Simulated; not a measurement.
**KGa3P3S12: from a guess to a relaxed structure**

Where does this trial cell of KGa3P3S12 go when cell and atoms are let free?

Program: an electronic-structure code. Level of theory: DFT PBE, scalar-relativistic, plane waves, PAW. These are calculated values, not measurements.

## 1. Starting point

Symmetry: P4/mmm, No. 123, tetragonal system. Conventional cell: a = 7.644 Å, b = 7.644 Å, c = 7.644 Å, α = 90.00°, β = 90.00°, γ = 90.00°. K (site symmetry 4/mmm) has 6 P at 3.82 Å and 24 S at 4.11 to 4.34 Å as nearest neighbours. Ga (site symmetry mmm) has 4 S at 1.99 to 2.32 Å as nearest neighbours. Ga (site symmetry 4/mmm) is surrounded by 4 S at 1.77 Å. P (site symmetry mmm) has 2 S at 1.51 Å as nearest neighbours. P (site symmetry 4/mmm) is surrounded by 4 S at 1.83 Å. Around S (site symmetry 2mm) lie 1 P at 1.51 Å. Around S (site symmetry m2m) lie 1 P at 1.83 Å and 1 Ga at 1.99 Å. S (site symmetry m2m) is surrounded by 1 Ga at 1.77 Å.

As a file:

```xyz
19
Lattice="7.6439 0.0000 0.0000 0.0000 7.6439 0.0000 0.0000 0.0000 7.6439" Properties=species:S:1:pos:R:3 pbc="T T T"
K     3.8220    3.8220    3.8220
Ga    0.0000    3.8220    0.0000
Ga    3.8220    0.0000    0.0000
Ga    0.0000    0.0000    3.8220
P     3.8220    0.0000    3.8220
P     0.0000    3.8220    3.8220
P     3.8220    3.8220    0.0000
S     0.0000    3.8220    2.3157
S     0.0000    3.8220    5.3282
S     5.6504    3.8220    0.0000
S     1.9935    3.8220    0.0000
S     3.8220    0.0000    2.3157
S     3.8220    0.0000    5.3282
S     3.8220    5.6504    0.0000
S     3.8220    1.9935    0.0000
S     5.8694    0.0000    3.8220
S     1.7745    0.0000    3.8220
S     0.0000    5.8694    3.8220
S     0.0000    1.7745    3.8220
```

The cell is invented: Lengths come from tabulated atomic sizes and are only a guess.

## 2. Probe: one point on a coarse mesh

Input file input.yaml:

```yaml
crystal:
  lattice:
    - [7.64390456, 0.0, 0.0]
    - [0.0, 7.64390456, 0.0]
    - [0.0, 0.0, 7.64390456]
  atoms:
    - { symbol: K, position: [0.5, 0.5, 0.5] }
    - { symbol: Ga, position: [0.0, 0.5, 0.0] }
    - { symbol: Ga, position: [0.5, 0.0, 0.0] }
    - { symbol: Ga, position: [0.0, 0.0, 0.5] }
    - { symbol: P, position: [0.5, 0.0, 0.5] }
    - { symbol: P, position: [0.0, 0.5, 0.5] }
    - { symbol: P, position: [0.5, 0.5, 0.0] }
    - { symbol: S, position: [0.0, 0.5, 0.30294788] }
    - { symbol: S, position: [0.0, 0.5, 0.69705212] }
    - { symbol: S, position: [0.73920458, 0.5, 0.0] }
    - { symbol: S, position: [0.26079542, 0.5, 0.0] }
    - { symbol: S, position: [0.5, 0.0, 0.30294788] }
    - { symbol: S, position: [0.5, 0.0, 0.69705212] }
    - { symbol: S, position: [0.5, 0.73920458, 0.0] }
    - { symbol: S, position: [0.5, 0.26079542, 0.0] }
    - { symbol: S, position: [0.76785373, 0.0, 0.5] }
    - { symbol: S, position: [0.23214627, 0.0, 0.5] }
    - { symbol: S, position: [0.0, 0.76785373, 0.5] }
    - { symbol: S, position: [0.0, 0.23214627, 0.5] }
basis:
  ecutwfc: 420
kpoints:
  mp_grid: { grid: [2, 2, 2] }
hamiltonian:
  xc: pbe
scf:
  occupations: { method: gaussian, width: 0.1 }
  lower_state_search: "off"
output:
  forces: true
  stress: true
  eigenvalues: true
```

Started as:

```bash
$ dft run input.yaml --threads 1 --pin off --max-ram 2560MiB --backend cpu --events-out ev --progress --plain --runs-dir out
```

Output, shortened:

```text
[...]
SCF converged after 12 iterations
Free energy (F): -25919.240196 eV
[...]
E sigma→0 (E₀):  -25919.206873 eV
Entropy (-TS):   -0.066647 eV (-3.508 meV/atom)
Fermi energy:    5.686224 eV
[...]
--- Forces (eV/Å), atoms counted from 1 ---
  atom   1  K      0.00000000    -0.00000000     0.00000000
  atom   2  Ga    -0.00000000     0.00000000     0.00000000
  atom   3  Ga     0.00000000     0.00000000     0.00000000
  atom   4  Ga    -0.00000000    -0.00000000     0.00000000
  atom   5  P      0.00000000     0.00000000     0.00000000
  atom   6  P      0.00000000     0.00000000     0.00000000
  atom   7  P     -0.00000000     0.00000000     0.00000000
  atom   8  S     -0.00000000     0.00000000   -36.29831833
[...]
--- Stress (GPa, compression-positive) ---
       53.600955       0.000000       0.000000
        0.000000      53.600955       0.000000
        0.000000       0.000000      89.752138
  P = ⅓ Tr σ = 65.6513 GPa (656.513 kbar)
--- Band table (eV; the first three rows and the last of 6) ---
[...]
```

Wall time 21 s (1 thread of Arm Neoverse V2, shared host); peak memory 0.71 GiB.

From the probe: pressure 65.7 GPa, largest force 36.30 eV/Å, gap on this mesh none (metal). A cheap, loose relaxation comes first.

## 3. Coarse relaxation

input.yaml, as its differences from that of step 2:

```diff
@@ -38 +38,6 @@
   eigenvalues: true
+relax:
+  adjacent_minimum: "off"
+  f_tol: 0.04
+  max_steps: 70
+  cell: { stress_tol: 0.4 }
```

Started as:

```bash
$ dft run input.yaml --threads 1 --pin off --max-ram 2560MiB --backend cpu --events-out ev --progress --plain --runs-dir out
```

Output:

```text
Warning: RAYON_NUM_THREADS=1 ignored (pool sized by the plan → 1); use --threads N
Engine: dft, aarch64-unknown-linux-gnu
Pseudopotentials: kind: paw
Pseudopotential: K, paw, valence charge 9, recommended cutoff 420 eV (normal), K.paw
Pseudopotential: Ga, paw, valence charge 13, recommended cutoff 420 eV (normal), Ga.paw
Pseudopotential: P, paw, valence charge 5, recommended cutoff 420 eV (normal), P.paw
Pseudopotential: S, paw, valence charge 6, recommended cutoff 420 eV (normal), S.paw
Functional definition: PBE
  parameter kappa = 0.804
  parameter beta = 0.06672455060314922
  exchange = pbe_x(kappa = kappa, mu = beta*pi^2/3)
  correlation = pbe_c(beta = beta)
Crystal: 19 atoms, lattice volume = 446.628 Å³
Basis set: ecut = 420 eV, 8733 PW (Γ), exchange–correlation on 108×108×108 points (8 copies of the dense FFT grid, shifted against one another)
Bands: 87, of which v1, the nominal top of the filled ones, is band 68 counted from 1 (67 counted from 0)
Symmetry: 16 space group operations
Space group: P4/mmm (ITA 123), of the structure as read, at distance tolerance 7.6e-5 Å
k-points: 6 of 8
Non-local potential: K, projectors of the file, l = 0: 3, l = 1: 2, l = 2: 2
Non-local potential: Ga, projectors of the file, l = 0: 2, l = 1: 2, l = 2: 3, l = 3: 1
Non-local potential: P, projectors of the file, l = 0: 2, l = 1: 2, l = 2: 2
Non-local potential: S, projectors of the file, l = 0: 2, l = 1: 2, l = 2: 2
PAW form: soft (Blöchl's): semilocal exchange-correlation on the pseudo side does not see the compensation charge
PAW one-centre angular grid: K, 110 points (default); XC on 64 Gauss nodes
PAW one-centre angular grid: Ga, 590 points (default); XC on 64 Gauss nodes
PAW one-centre angular grid: P, 110 points (default); XC on 64 Gauss nodes
PAW one-centre angular grid: S, 110 points (default); XC on 64 Gauss nodes
Initial density: superposition of atomic densities (neutral atoms: chi_scale 0, normalization atom), corrected by the library's trained network
Initial wavefunctions: pseudopotential atomic-orbital guess
Functional: x = pbe(κ = 0.804, μ = 0.2195149727645171), c = pbe(β = 0.06672455060314922)
SCF iter   1: F=—  HF=-25919.715369 eV  |F-HF|=—  |Δ(HF+E_count)|=         —  Δρ=1.30e-2  dr2=3.15e0  ethr=1.77e-3  ⟨swp⟩=9.7  Hψ=3056  notcnv=0  defer=4
preconditioner: auto → LDOS  [insulator: Δε(μ)=0.152 eV  Ē_g=12.905 eV  σ=0.100 eV  W_gap=0.66  n_scr=80 (ndim 8)  ℏωp=20.3 eV  f_vac=0.218  D(μ)=6.32/eV (n_scr^D=26)  ε∞_Penn≈3.5  β→1.0]
SCF iter   2: F=—  HF=-25919.611645 eV  |F-HF|=—  |Δ(HF+E_count)|=   1.04e-1  Δρ=1.24e-2  dr2=2.56e0  ethr=1.77e-3  ⟨swp⟩=3.5  Hψ=904  notcnv=0  defer=65
SCF iter   3: F=—  HF=-25919.244595 eV  |F-HF|=—  |Δ(HF+E_count)|=   3.67e-1  Δρ=1.99e-3  dr2=2.10e-2  ethr=1.77e-3  ⟨swp⟩=2.5  Hψ=697  notcnv=0  defer=65
SCF iter   4: F=—  HF=-25919.240234 eV  |F-HF|=—  |Δ(HF+E_count)|=   4.36e-3  Δρ=9.62e-4  dr2=8.64e-3  ethr=1.56e-5  ⟨swp⟩=3.0  Hψ=1116  notcnv=0  defer=64
SCF iter   5: F=—  HF=-25919.239444 eV  |F-HF|=—  |Δ(HF+E_count)|=   7.91e-4  Δρ=5.34e-4  dr2=1.25e-3  ethr=6.40e-6  ⟨swp⟩=2.0  Hψ=808  notcnv=0  defer=64
SCF iter   6: F=—  HF=-25919.239133 eV  |F-HF|=—  |Δ(HF+E_count)|=   3.10e-4  Δρ=2.42e-4  dr2=4.81e-4  ethr=9.27e-7  ⟨swp⟩=2.2  Hψ=797  notcnv=0  defer=64
SCF iter   7: F=—  HF=-25919.239080 eV  |F-HF|=—  |Δ(HF+E_count)|=   5.34e-5  Δρ=1.11e-4  dr2=9.26e-5  ethr=3.56e-7  ⟨swp⟩=1.8  Hψ=588  notcnv=0  defer=64
SCF iter   8: F=—  HF=-25919.240200 eV  |F-HF|=—  |Δ(HF+E_count)|=   1.12e-3  Δρ=4.11e-5  dr2=2.21e-5  ethr=6.86e-8  ⟨swp⟩=2.2  Hψ=843  notcnv=0  defer=64
SCF iter   9: F=—  HF=-25919.240198 eV  |F-HF|=—  |Δ(HF+E_count)|=   2.07e-6  Δρ=2.33e-5  dr2=5.05e-6  ethr=1.63e-8  ⟨swp⟩=2.0  Hψ=829  notcnv=0  defer=64
SCF iter  10: F=—  HF=-25919.240197 eV  |F-HF|=—  |Δ(HF+E_count)|=   9.90e-7  Δρ=1.24e-5  dr2=3.11e-6  ethr=3.74e-9  ⟨swp⟩=2.0  Hψ=831  notcnv=0  defer=64
SCF iter  11: F=—  HF=-25919.240196 eV  |F-HF|=—  |Δ(HF+E_count)|=   2.72e-7  Δρ=4.51e-6  dr2=2.91e-7  ethr=2.30e-9  ⟨swp⟩=1.7  Hψ=461  notcnv=0  defer=64
SCF iter  12: F=-25919.240196 eV  HF=-25919.240196 eV  |F-HF|=2.87e-8  |Δ(HF+E_count)|=   2.91e-8  Δρ=1.89e-6  dr2=3.04e-8  ethr=7.41e-11  ⟨swp⟩=17.7  Hψ=3368  notcnv=0
SCF 1 converged in 12 iterations: F = -25919.240196 eV  dr2 = 3.04e-8
relax step   1: F+E_penalty+E_count = -25919.24019640 eV  Δ(F+E_penalty+E_count) = +0.000e0 eV  max|allowed force component| = 3.630e1 eV/Å  Δτ_max = 0.0000 Å  P = +65.651 GPa  Ω = 446.628 Å³  (12 SCF iters, dr2 threshold 1.00e-7 eV, accepted)
[... from here on, the SCF cycles and remarks between the steps are left out ...]
relax step   2: F+E_penalty+E_count = -25956.14143080 eV  Δ(F+E_penalty+E_count) = -3.690e1 eV  max|allowed force component| = 8.431e0 eV/Å  Δτ_max = 0.1840 Å  P = +26.611 GPa  Ω = 515.376 Å³  energy of the carried Pulay correction = -1.233e-2 eV  (11 SCF iters, dr2 threshold 1.90e-6 eV, accepted)
relax step   3: F+E_penalty+E_count = -25965.94955716 eV  Δ(F+E_penalty+E_count) = -9.808e0 eV  max|allowed force component| = 4.219e0 eV/Å  Δτ_max = 0.0513 Å  P = +12.512 GPa  Ω = 587.404 Å³  energy of the carried Pulay correction = -2.350e-2 eV  (10 SCF iters, dr2 threshold 1.90e-6 eV, accepted)
relax step   4: F+E_penalty+E_count = -25970.40650573 eV  Δ(F+E_penalty+E_count) = -4.457e0 eV  max|allowed force component| = 1.510e0 eV/Å  Δτ_max = 0.0327 Å  P = +4.479 GPa  Ω = 663.797 Å³  energy of the carried Pulay correction = -3.380e-2 eV  (10 SCF iters, dr2 threshold 1.90e-6 eV, accepted)
relax step   5: F+E_penalty+E_count = -25971.48222128 eV  Δ(F+E_penalty+E_count) = -1.076e0 eV  max|allowed force component| = 5.215e-1 eV/Å  Δτ_max = 0.0391 Å  P = -0.273 GPa  Ω = 742.984 Å³  energy of the carried Pulay correction = -4.312e-2 eV  (8 SCF iters, dr2 threshold 1.90e-6 eV, accepted)
relax step   6: F+E_penalty+E_count = -25971.55166977 eV  Δ(F+E_penalty+E_count) = -6.945e-2 eV  max|allowed force component| = 4.199e-1 eV/Å  Δτ_max = 0.0853 Å  P = -0.154 GPa  Ω = 753.492 Å³  energy of the carried Pulay correction = -4.427e-2 eV  (8 SCF iters, dr2 threshold 1.90e-6 eV, accepted)
relax step   7: F+E_penalty+E_count = -25971.61051601 eV  Δ(F+E_penalty+E_count) = -5.885e-2 eV  max|allowed force component| = 2.672e-1 eV/Å  Δτ_max = 0.0367 Å  P = -0.042 GPa  Ω = 745.810 Å³  energy of the carried Pulay correction = -4.343e-2 eV  (7 SCF iters, dr2 threshold 1.90e-6 eV, accepted)
relax step   8: F+E_penalty+E_count = -25971.64342014 eV  Δ(F+E_penalty+E_count) = -3.290e-2 eV  max|allowed force component| = 5.213e-2 eV/Å  Δτ_max = 0.0383 Å  P = -0.028 GPa  Ω = 746.952 Å³  energy of the carried Pulay correction = -4.356e-2 eV  (7 SCF iters, dr2 threshold 1.90e-6 eV, accepted)
relax step   9: F+E_penalty+E_count = -25971.64460739 eV  Δ(F+E_penalty+E_count) = -1.187e-3 eV  max|allowed force component| = 6.330e-3 eV/Å  Δτ_max = 0.0041 Å  P = -0.005 GPa  Ω = 745.749 Å³  energy of the carried Pulay correction = -4.343e-2 eV  (7 SCF iters, dr2 threshold 1.70e-7 eV, accepted)
relax step  10: F+E_penalty+E_count = -25972.34047337 eV  Δ(F+E_penalty+E_count) = -6.959e-1 eV  max|allowed force component| = 1.551e-2 eV/Å  Δτ_max = 0.0000 Å  P = +1.284 GPa  Ω = 745.749 Å³  stress off target by 1.30e0 GPa  SCF on the basis re-selected at this cell (its energy is not comparable with the rows above)  (8 SCF iters)
relax step  11: F+E_penalty+E_count = -25972.47266880 eV  Δ(F+E_penalty+E_count) = -1.322e-1 eV  max|allowed force component| = 1.177e-1 eV/Å  Δτ_max = 0.0045 Å  P = +0.192 GPa  Ω = 774.835 Å³  energy of the carried Pulay correction = -1.760e-3 eV  (6 SCF iters, dr2 threshold 1.90e-6 eV, accepted)
relax step  12: F+E_penalty+E_count = -25972.49240034 eV  Δ(F+E_penalty+E_count) = -1.973e-2 eV  max|allowed force component| = 2.695e-3 eV/Å  Δτ_max = 0.0149 Å  P = +0.064 GPa  Ω = 785.004 Å³  energy of the carried Pulay correction = -2.559e-3 eV  (5 SCF iters, dr2 threshold 8.65e-7 eV, accepted)
relax step  13: F+E_penalty+E_count = -25972.49452071 eV  Δ(F+E_penalty+E_count) = -2.120e-3 eV  max|allowed force component| = 2.661e-3 eV/Å  Δτ_max = 0.0000 Å  P = +0.060 GPa  Ω = 785.004 Å³  stress off target by 6.28e-2 GPa  SCF on the basis re-selected at this cell (its energy is not comparable with the rows above)  (6 SCF iters)
basis re-selected at this cell: Δ(F+E_penalty+E_count) = -2.120e-3 eV, ΔP = -0.004 GPa vs the last step (what re-selecting the basis moved, of the pressure what is left beyond the Pulay correction that the steps carried, after the strain that the cell walked since its last selection, with what the two solves' SCF thresholds leave and, on support functions, any second-order correction that the steps lacked; it is no measure of the basis error at this ecutwfc). This SCF's stress stands 6.28e-2 GPa from its target on what of the cell is left free (relax.cell.stress_tol is 4.00e-1 GPa) and its largest allowed force component is 2.66e-3 eV/Å (relax.f_tol is 4.00e-2 eV/Å): within both
SCF converged after 6 iterations
Free energy (F): -25972.494521 eV
Harris-Foulkes:  -25972.494521 eV  (|F-HF|=5.71e-8)
Internal energy: -25972.430952 eV  (E = F + TS)
E sigma→0 (E₀):  -25972.462736 eV
Entropy (-TS):   -0.063569 eV (-3.346 meV/atom)
Fermi energy:    0.495212 eV
--- Per-component energies (eV) ---
  E_band       = -1067.876751
  E_kinetic    = 2071.439088
  E_local      = -13990.799256  (includes V_loc(G=0)·N_el)
  E_nonlocal   = 1725.087402
  E_hartree    = 6001.697893
  E_xc         = -1677.813303
  E_vxc        = -1549.302131  (∫ρ·V_xc dr)
  E_paw        = -15648.879795  (= ΣΔE_a)
  E_vpaw       = -1327.698814  (= ΣTr[D̂ρ^β])
  E_aug_tail   = -0.000336  (compensation charges beyond the density's cutoff)
  E_ewald      = -4453.162645
  E_smearing   = -0.063569  (= −TS)
  E_closure    = -0.000000  (closes the sum)
  Σ components = -25972.494521   (vs F -25972.494521, Δ=0.00e0)
--- Forces (eV/Å), atoms counted from 1 ---
  atom   1  K      0.00000000     0.00000000     0.00000000
  atom   2  Ga     0.00000000     0.00000000     0.00000000
  atom   3  Ga     0.00000000     0.00000000     0.00000000
  atom   4  Ga     0.00000000     0.00000000     0.00000000
  atom   5  P      0.00000000     0.00000000     0.00000000
  atom   6  P     -0.00000000    -0.00000000     0.00000000
  atom   7  P     -0.00000000     0.00000000     0.00000000
  atom   8  S      0.00000000    -0.00000000     0.00214997
  atom   9  S      0.00000000     0.00000000    -0.00214997
  atom  10  S     -0.00266081     0.00000000     0.00000000
  atom  11  S      0.00266081     0.00000000     0.00000000
  atom  12  S     -0.00000000     0.00000000     0.00214997
  atom  13  S      0.00000000     0.00000000    -0.00214997
  atom  14  S      0.00000000    -0.00266081     0.00000000
  atom  15  S      0.00000000     0.00266081     0.00000000
  atom  16  S     -0.00238534     0.00000000     0.00000000
  atom  17  S      0.00238534     0.00000000     0.00000000
  atom  18  S     -0.00000000    -0.00238534     0.00000000
  atom  19  S     -0.00000000     0.00238534     0.00000000
  max |Σ_I F_I| component: 1.21e-17 eV/Å
--- Stress (GPa, compression-positive) ---
        0.059194       0.000000       0.000000
        0.000000       0.059194       0.000000
        0.000000       0.000000       0.062838
  P = ⅓ Tr σ = 0.0604 GPa (0.604 kbar)
--- Band table (eV; the first three rows and the last of 6) ---
  k-point 0: bands = ["-31.4484", "-14.8839", "-14.8839", "-14.8839", "-14.5941", "-14.5666", "-14.5664", "-14.1938", "-14.1641", "-14.1641", "-14.0677", "-14.0677", "-14.0677", "-14.0676", "-14.0675", "-14.0675", "-14.0649", "-14.0203", "-14.0203", "-14.0202", "-14.0076", "-14.0076", "-12.1489", "-12.1485", "-12.1485", "-12.1474", "-12.1470", "-12.1470", "-11.2928", "-11.2927", "-10.5717", "-9.1237", "-7.9480", "-7.9475", "-5.1780", "-5.1775", "-5.1775", "-5.1552", "-5.1547", "-5.1547", "-4.4686", "-4.4682", "-3.2953", "-3.2953", "-3.2953", "-2.9488", "-2.5955", "-2.5955", "-2.5954", "-1.7833", "-1.7833", "-1.7829", "-1.1850", "-1.1850", "-1.1848", "-0.7951", "-0.4642", "-0.4642", "-0.4641", "-0.4540", "-0.4540", "-0.4540", "-0.1443", "-0.1443", "-0.1443", "0.6350", "0.6351", "0.6351", "1.0167", "1.0172", "1.5956", "1.5956", "1.5956", "2.6097", "3.2070", "3.2078", "3.6194", "3.6195", "3.6195", "4.1007", "4.2313", "4.2313", "4.2319", "4.4490", "4.4490", "4.4492", "5.2858"]
[... 3 lines left out ...]
--- Relaxed structure (11 steps of the walk, 11 accepted, 2 SCFs on fresh bases) ---
  F+E_penalty+E_count = -25972.49452071 eV   max|allowed force component| = 2.661e-3 eV/Å   (the final SCF, on the basis selected at the relaxed cell)
  cell:  # Å, volume = 785.0040 Å³
    - [9.22503145944809, -2.2713936281616963e-32, 0.0]
    - [-2.155837831498462e-32, 9.22503145944809, 0.0]
    - [0.0, 0.0, 9.22435790824836]
  atoms:
    - { symbol: K, position: [0.5, 0.5, 0.5] }
    - { symbol: Ga, position: [4.777727657956188e-20, 0.5, -8.95823935866816e-20] }
    - { symbol: Ga, position: [0.5, -9.555455315912755e-20, -8.95823935866816e-20] }
    - { symbol: Ga, position: [4.7777276579564307e-20, -9.555455315912754e-20, 0.5] }
    - { symbol: P, position: [0.5, -9.555455315912684e-20, 0.5] }
    - { symbol: P, position: [4.7777276579564126e-20, 0.5, 0.5] }
    - { symbol: P, position: [0.5, 0.5, -8.95823935866816e-20] }
    - { symbol: S, position: [4.777727657956235e-20, 0.5, 0.26938893025069094] }
    - { symbol: S, position: [4.777727657956232e-20, 0.5, 0.7306110697493092] }
    - { symbol: S, position: [0.7306001914752293, 0.5, -8.95823935866816e-20] }
    - { symbol: S, position: [0.2693998085247708, 0.5, -8.95823935866816e-20] }
    - { symbol: S, position: [0.5, -9.555455315912718e-20, 0.26938893025069094] }
    - { symbol: S, position: [0.5, -9.555455315912705e-20, 0.7306110697493092] }
    - { symbol: S, position: [0.5, 0.7306001914752293, -8.95823935866816e-20] }
    - { symbol: S, position: [0.5, 0.2693998085247708, -8.95823935866816e-20] }
    - { symbol: S, position: [0.7306006359545357, -9.555455315912701e-20, 0.5] }
    - { symbol: S, position: [0.26939936404546455, -9.555455315912707e-20, 0.5] }
    - { symbol: S, position: [4.777727657956305e-20, 0.7306006359545357, 0.5] }
    - { symbol: S, position: [4.777727657956363e-20, 0.26939936404546455, 0.5] }
```

Run time: 4.7 min. Hardware: 1 thread of Arm Neoverse V2, shared host; peak memory 1 GiB.

Relaxation path:

```csv
step,energy from step 1 (eV/cell),largest force component (eV/Å),pressure (GPa),volume (Å³)
1,0.0000,36.2983,65.65,446.63
2,-36.9012,8.4311,26.61,515.38
3,-46.7094,4.2188,12.51,587.40
4,-51.1663,1.5096,4.48,663.80
5,-52.2420,0.5215,-0.27,742.98
6,-52.3115,0.4199,-0.15,753.49
7,-52.3703,0.2672,-0.04,745.81
8,-52.4032,0.0521,-0.03,746.95
9,-52.4044,0.0063,0.00,745.75
10,-53.1003,0.0155,1.28,745.75
11,-53.2325,0.1177,0.19,774.84
12,-53.2522,0.0027,0.06,785.00
13,-53.2543,0.0027,0.06,785.00
```

Step 1 is the start. Steps 10, 13 each repeat the geometry before them on a plane-wave basis chosen anew, so the energy can jump there without any move.

|  | before | after | change |
| --- | --- | --- | --- |
| a (Å) | 7.644 | 9.225 | +20.7 % |
| b (Å) | 7.644 | 9.225 | +20.7 % |
| c (Å) | 7.644 | 9.224 | +20.7 % |
| volume (Å³/atom) | 23.51 | 41.32 | +75.8 % |
| shortest distance (Å) | 1.506 | 2.127 | +41.2 % |
| space group (0.01 Å) | P4/mmm | Pm-3m | changed |

(Continued in part 2 of 3.)
